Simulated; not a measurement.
# BH₆NO₂Si: a spread of methods and bases

Aim: run BH₆NO₂Si under a spread of inputs, and see what each costs and gives.

Program: an electronic-structure code, Gaussian basis. Level of theory: the settings change from run to run. These are calculated values, not measurements.

### Step 1. The geometry

The structure was relaxed beforehand with PBE0-D4 in a triple-zeta def2 set.

SMILES `NB(O)O[SiH3]`, 11 atoms, charge 0, spin multiplicity 1.

Atoms are counted from 1 here; the program's logs count them from 0.

Bond lengths: N1–B2 1.410 Å, N1–H6 1.004 Å, N1–H7 1.002 Å, B2–O3 1.376 Å, B2–O4 1.371 Å, O3–H8 0.957 Å, O4–Si5 1.646 Å, Si5–H9 1.484 Å, Si5–H10 1.485 Å, Si5–H11 1.486 Å. Angles: B2–N1–H6 120.8°, B2–N1–H7 124.9°, H6–N1–H7 114.3°, N1–B2–O3 123.9°, N1–B2–O4 118.8°, O3–B2–O4 117.3°, B2–O3–H8 115.0°, B2–O4–Si5 130.1°, O4–Si5–H9 106.5°, O4–Si5–H10 111.2°, O4–Si5–H11 111.2°, H9–Si5–H10 109.3°, H9–Si5–H11 109.3°, H10–Si5–H11 109.3°.

### Step 2. rPW86-PBE/6-31++G**

Options: rVV10 dispersion.

in.yaml reads:

```yaml
crystal:
  periodic: [false, false, false]
  atoms:
    - {symbol: N, position_ang: [1.131875, 1.595104, -0.711502]}
    - {symbol: B, position_ang: [0.187694, 0.713935, -0.146229]}
    - {symbol: O, position_ang: [-0.985137, 1.122601, 0.446698]}
    - {symbol: O, position_ang: [0.437497, -0.633482, -0.180991]}
    - {symbol: Si, position_ang: [-0.459158, -1.891780, 0.385073]}
    - {symbol: H, position_ang: [1.973253, 1.245898, -1.132807]}
    - {symbol: H, position_ang: [1.041762, 2.593169, -0.736093]}
    - {symbol: H, position_ang: [-1.127097, 2.069350, 0.453328]}
    - {symbol: H, position_ang: [0.304034, -3.125443, 0.074068]}
    - {symbol: H, position_ang: [-0.655749, -1.793934, 1.854238]}
    - {symbol: H, position_ang: [-1.783475, -1.952316, -0.285182]}
basis:
  gaussian: {orbitals: "6-31++G**"}
hamiltonian: {xc: {name: rPW86-PBE}, dispersion: rvv10}
output: {forces: true}
```

The run is started by

```bash
$ dft run in.yaml --threads 4 --pin off --events-out ev --progress --plain --max-ram 10444MiB
```

Standard output, cut to the lines that bear on the results:

```text
Functional definition: rPW86-PBE+rVV10
  name "rPW86-PBE+rVV10"
  cite "Murray, Lee & Langreth, J. Chem. Theory Comput. 5, 2754 (2009) doi:10.1021/ct900365q"
  cite "Perdew, Burke & Ernzerhof, Phys. Rev. Lett. 77, 3865 (1996) doi:10.1103/PhysRevLett.77.3865"
  cite "Vydrov & Van Voorhis, J. Chem. Phys. 133, 244103 (2010) doi:10.1063/1.3521275"
  cite "Sabatini, Gorni & de Gironcoli, Phys. Rev. B 87, 041108(R) (2013) doi:10.1103/PhysRevB.87.041108"
  parent "pbe"
[...]
1294 factors; their error is unknown
[...]
mean field -14256.06571639 eV, -523.9007519691 hartree, gradient 2.9e-5 eV, S^2 0.000000; 0 other end points of the search recorded, 0 dependent functions left out
[...]
reference -14256.06591548 eV, -523.9007592852 hartree; 24, 24 occupied and 111, 111 virtual orbitals, 1294 factors
Total energy: -14256.06591548 eV, -523.9007592852 hartree
Atom 0 at     1.131875     1.595104    -0.711502 Å, force     0.037945     0.085124    -0.026170 eV/Å
Atom 1 at     0.187694     0.713935    -0.146229 Å, force     0.139012     0.022210    -0.075612 eV/Å
Atom 2 at    -0.985137     1.122601     0.446698 Å, force    -0.535354    -0.421839     0.314695 eV/Å
Atom 3 at     0.437497    -0.633482    -0.180991 Å, force     0.743782     0.222412    -0.410010 eV/Å
Atom 4 at    -0.459158    -1.891780     0.385073 Å, force    -0.531511    -0.800371     0.339672 eV/Å
Atom 5 at     1.973253     1.245898    -1.132807 Å, force     0.410505    -0.153384    -0.206771 eV/Å
Atom 6 at     1.041762     2.593169    -0.736093 Å, force    -0.009873     0.488470    -0.030181 eV/Å
Atom 7 at    -1.127097     2.069350     0.453328 Å, force    -0.146492     0.697294     0.027080 eV/Å
Atom 8 at     0.304034    -3.125443     0.074068 Å, force     0.085193    -0.131433    -0.035305 eV/Å
Atom 9 at    -0.655749    -1.793934     1.854238 Å, force    -0.030337     0.004968     0.176860 eV/Å
Atom 10 at    -1.783475    -1.952316    -0.285182 Å, force    -0.162870    -0.013451    -0.074260 eV/Å
Dipole moment:     0.132097     0.528069    -0.108477 e Å
```

It took 8 s on 4 threads of Intel Xeon Platinum 8375C at 2.90GHz, shared host.

Largest force 1.019 eV/Å, dipole 2.67 D.

### Step 3. RPA/pcseg-2

Set apart from the defaults: charge +1, multiplicity 2, atoms shaken by 0.15 Å, density fitting with def2-universal-jkfit, correlated electrons set to outside_noble_gas.

in.yaml reads:

```yaml
crystal:
  periodic: [false, false, false]
  atoms:
    - {symbol: N, position_ang: [0.846788, 1.581386, -0.726604]}
    - {symbol: B, position_ang: [0.171425, 0.593231, -0.102908]}
    - {symbol: O, position_ang: [-1.103363, 0.999189, 0.381409]}
    - {symbol: O, position_ang: [0.512332, -0.635699, -0.012122]}
    - {symbol: Si, position_ang: [-0.834911, -2.133457, 0.230020]}
    - {symbol: H, position_ang: [1.972963, 1.062417, -0.999239]}
    - {symbol: H, position_ang: [1.000435, 2.276405, -0.645081]}
    - {symbol: H, position_ang: [-1.112767, 2.070119, 0.302479]}
    - {symbol: H, position_ang: [-0.021192, -3.061643, -0.006549]}
    - {symbol: H, position_ang: [-0.517943, -1.882968, 1.873597]}
    - {symbol: H, position_ang: [-1.681089, -1.701281, -0.352075]}
basis:
  gaussian: {orbitals: pcseg-2, fitting: {mean_field: def2-universal-jkfit}}
total_charge: 1
magnetization: {spin_polarized: true, initial_magnetization: 1}
hamiltonian: {xc: {name: HF}}
correlation: {method: rpa, electrons: outside_noble_gas}
```

Same command.

Standard output:

```text
Functional definition: HF
  name "HF"
  cite "Fock, Z. Phys. 61, 126 (1930) doi:10.1007/BF01340294"
  parent pbe
  exchange = exact_x
  correlation = 0
542 factors; integrals over basis functions are off by at most 1.3e0 eV
mean field evaluation 1: about -14156.6515 eV, gradient 5.9e1 eV
mean field evaluation 2: about -14161.1213 eV, gradient 5.2e1 eV
mean field evaluation 4: about -14172.6586 eV, gradient 5.0e0 eV
mean field evaluation 8: about -14173.4511 eV, gradient 6.4e-1 eV
mean field evaluation 16: about -14173.3832 eV, gradient 1.5e-1 eV
mean field evaluation 32: about -14172.8828 eV, gradient 1.5e0 eV
mean field evaluation 64: about -14172.5402 eV, gradient 4.5e0 eV
mean field -14173.47332587 eV, -520.8655376006 hartree, gradient 2.5e-6 eV, S^2 0.769943; 6 other end points of the search recorded, 0 dependent functions left out
9 core orbitals not correlated: weight in the atoms' cores, before any rotation towards them, 1.000 or more for the frozen orbitals, at most 0.000 for the correlated occupied ones
reference -14173.47332587 eV, -520.8655376006 hartree; 15, 14 occupied and 214, 215 virtual orbitals, 542 factors
Total energy: -14201.55014045 eV, -521.8973415051 hartree
```

Wall time 23 s (4 threads of Intel Xeon Platinum 8375C at 2.90GHz, shared host); peak memory 0.44 GiB.

⟨S²⟩ 0.770.

### Step 4. wB97X-V/pcseg-2

Set apart from the defaults: finite nuclei.

in.yaml reads:

```yaml
crystal:
  periodic: [false, false, false]
  atoms:
    - {symbol: N, position_ang: [1.131875, 1.595104, -0.711502]}
    - {symbol: B, position_ang: [0.187694, 0.713935, -0.146229]}
    - {symbol: O, position_ang: [-0.985137, 1.122601, 0.446698]}
    - {symbol: O, position_ang: [0.437497, -0.633482, -0.180991]}
    - {symbol: Si, position_ang: [-0.459158, -1.891780, 0.385073]}
    - {symbol: H, position_ang: [1.973253, 1.245898, -1.132807]}
    - {symbol: H, position_ang: [1.041762, 2.593169, -0.736093]}
    - {symbol: H, position_ang: [-1.127097, 2.069350, 0.453328]}
    - {symbol: H, position_ang: [0.304034, -3.125443, 0.074068]}
    - {symbol: H, position_ang: [-0.655749, -1.793934, 1.854238]}
    - {symbol: H, position_ang: [-1.783475, -1.952316, -0.285182]}
basis:
  gaussian: {orbitals: pcseg-2, nuclear_model: gaussian}
hamiltonian: {xc: {name: wB97X-V}}
output: {forces: true}
```

Same command.

Standard output, cut to the lines that bear on the results:

```text
Functional definition: wB97X-V
  name "wB97X-V"
  cite "Mardirossian & Head-Gordon, Phys. Chem. Chem. Phys. 16, 9904 (2014) doi:10.1039/C3CP54374A"
  cite "Becke, J. Chem. Phys. 107, 8554 (1997) doi:10.1063/1.475007"
  cite "Vydrov & Van Voorhis, J. Chem. Phys. 133, 244103 (2010) doi:10.1063/1.3521275"
[...]
      + integral(e_c_pw_opposite_spin*poly(b97_u_opposite, cos0, cos1)) + vv10(b, c)
1208 factors; their error is unknown
304 factors; integrals over basis functions are off by at most 1.0e-5 eV
[...]
mean field -14240.63154621 eV, -523.3335566763 hartree, gradient 2.2e-5 eV, S^2 0.000000; 0 other end points of the search recorded, 0 dependent functions left out
[...]
reference -14240.63154355 eV, -523.3335565787 hartree; 24, 24 occupied and 214, 214 virtual orbitals, 1208 factors
Total energy: -14240.63154355 eV, -523.3335565787 hartree
[...]
Atom 1 at     0.187694     0.713935    -0.146229 Å, force     0.054962    -0.078575    -0.023622 eV/Å
Atom 2 at    -0.985137     1.122601     0.446698 Å, force    -0.185997     0.125300     0.089478 eV/Å
Atom 3 at     0.437497    -0.633482    -0.180991 Å, force     0.037570    -0.109138    -0.011907 eV/Å
Atom 4 at    -0.459158    -1.891780     0.385073 Å, force    -0.046746    -0.137491     0.034875 eV/Å
Atom 5 at     1.973253     1.245898    -1.132807 Å, force     0.019881    -0.010604    -0.009767 eV/Å
Atom 6 at     1.041762     2.593169    -0.736093 Å, force     0.001983     0.038698    -0.003844 eV/Å
Atom 7 at    -1.127097     2.069350     0.453328 Å, force    -0.015804    -0.031500     0.010597 eV/Å
Atom 8 at     0.304034    -3.125443     0.074068 Å, force    -0.036798     0.035679     0.016647 eV/Å
Atom 9 at    -0.655749    -1.793934     1.854238 Å, force     0.006385     0.004411    -0.052102 eV/Å
Atom 10 at    -1.783475    -1.952316    -0.285182 Å, force     0.045978     0.010139     0.023546 eV/Å
Dipole moment:     0.132001     0.525550    -0.108245 e Å
```

Run time: 8.5 s. Hardware: 4 threads of Intel Xeon Platinum 8375C at 2.90GHz, shared host; peak memory 0.75 GiB.

Largest force 0.241 eV/Å, dipole 2.65 D.

### Step 5. wB97X/def2-mTZVPP

in.yaml: that of step 4 with these lines changed.

```diff
@@ -15,4 +15,3 @@
 basis:
-  gaussian: {orbitals: pcseg-2, nuclear_model: gaussian}
-hamiltonian: {xc: {name: wB97X-V}}
-output: {forces: true}
+  gaussian: {orbitals: def2-mTZVPP}
+hamiltonian: {xc: {name: wB97X}}
```

The command is unchanged.

Standard output, cut to the lines that bear on the results:

```text
Functional definition: wB97X
  name "wB97X"
  cite "Chai & Head-Gordon, J. Chem. Phys. 128, 084106 (2008) doi:10.1063/1.2834918"
  cite "Becke, J. Chem. Phys. 107, 8554 (1997) doi:10.1063/1.475007"
[...]
  # The coefficients of nought are those of the uniform gas.
[...]
      + exact_x_lr(omega)
[...]
      + integral(e_c_pw_opposite_spin*poly(b97_u_opposite, 1, cos1, cos2, cos3, cos4))
1222 factors; their error is unknown
381 factors; integrals over basis functions are off by at most 8.6e-6 eV
[...]
mean field -14241.66411361 eV, -523.3715028283 hartree, gradient 6.2e-5 eV, S^2 0.000000; 0 other end points of the search recorded, 0 dependent functions left out
reference -14241.66407876 eV, -523.3715015477 hartree; 24, 24 occupied and 124, 124 virtual orbitals, 1222 factors
Total energy: -14241.66407876 eV, -523.3715015477 hartree
```

Wall time 5.5 s (4 threads of Intel Xeon Platinum 8375C at 2.90GHz, shared host); peak memory 0.34 GiB.

### Step 6. BLYP/def2-TZVP

Set apart from the defaults: high accuracy.

in.yaml: that of step 5 with these lines changed.

```diff
@@ -15,3 +15,5 @@
 basis:
-  gaussian: {orbitals: def2-mTZVPP}
-hamiltonian: {xc: {name: wB97X}}
+  gaussian: {orbitals: def2-TZVP}
+hamiltonian: {xc: {name: BLYP}}
+accuracy: high
+output: {forces: true}
```

The command is unchanged.

Standard output, cut to the lines that bear on the results:

```text
Functional definition: BLYP
  name "BLYP"
  cite "Becke, Phys. Rev. A 38, 3098 (1988) doi:10.1103/PhysRevA.38.3098"
  cite "Lee, Yang & Parr, Phys. Rev. B 37, 785 (1988) doi:10.1103/PhysRevB.37.785"
[...]
3631 factors; integrals over basis functions are off by at most 5.2e-9 eV
[...]
mean field -14242.00195623 eV, -523.3839183158 hartree, gradient 3.6e-8 eV, S^2 0.000000; 0 other end points of the search recorded, 0 dependent functions left out
[...]
reference -14242.00202020 eV, -523.3839206665 hartree; 24, 24 occupied and 173, 173 virtual orbitals, 3631 factors
Total energy: -14242.00202020 eV, -523.3839206665 hartree
Atom 0 at     1.131875     1.595104    -0.711502 Å, force     0.069290     0.072608    -0.041919 eV/Å
Atom 1 at     0.187694     0.713935    -0.146229 Å, force     0.145071     0.108187    -0.084980 eV/Å
Atom 2 at    -0.985137     1.122601     0.446698 Å, force    -0.464989    -0.339796     0.271372 eV/Å
Atom 3 at     0.437497    -0.633482    -0.180991 Å, force     0.381866    -0.177784    -0.189316 eV/Å
Atom 4 at    -0.459158    -1.891780     0.385073 Å, force    -0.262676    -0.476129     0.173777 eV/Å
Atom 5 at     1.973253     1.245898    -1.132807 Å, force     0.338386    -0.097001    -0.172578 eV/Å
Atom 6 at     1.041762     2.593169    -0.736093 Å, force    -0.006361     0.390600    -0.024951 eV/Å
Atom 7 at    -1.127097     2.069350     0.453328 Å, force    -0.145301     0.623707     0.031786 eV/Å
Atom 8 at     0.304034    -3.125443     0.074068 Å, force     0.029371    -0.065268    -0.010766 eV/Å
Atom 9 at    -0.655749    -1.793934     1.854238 Å, force    -0.015090    -0.015877     0.075257 eV/Å
Atom 10 at    -1.783475    -1.952316    -0.285182 Å, force    -0.069565    -0.023247    -0.027681 eV/Å
Dipole moment:     0.147547     0.543005    -0.117742 e Å
```

Run time: 14 s. Hardware: 4 threads of Intel Xeon Platinum 8375C at 2.90GHz, shared host; peak memory 0.95 GiB.

Largest force 0.641 eV/Å, dipole 2.76 D.

[end of part 1 of 2]
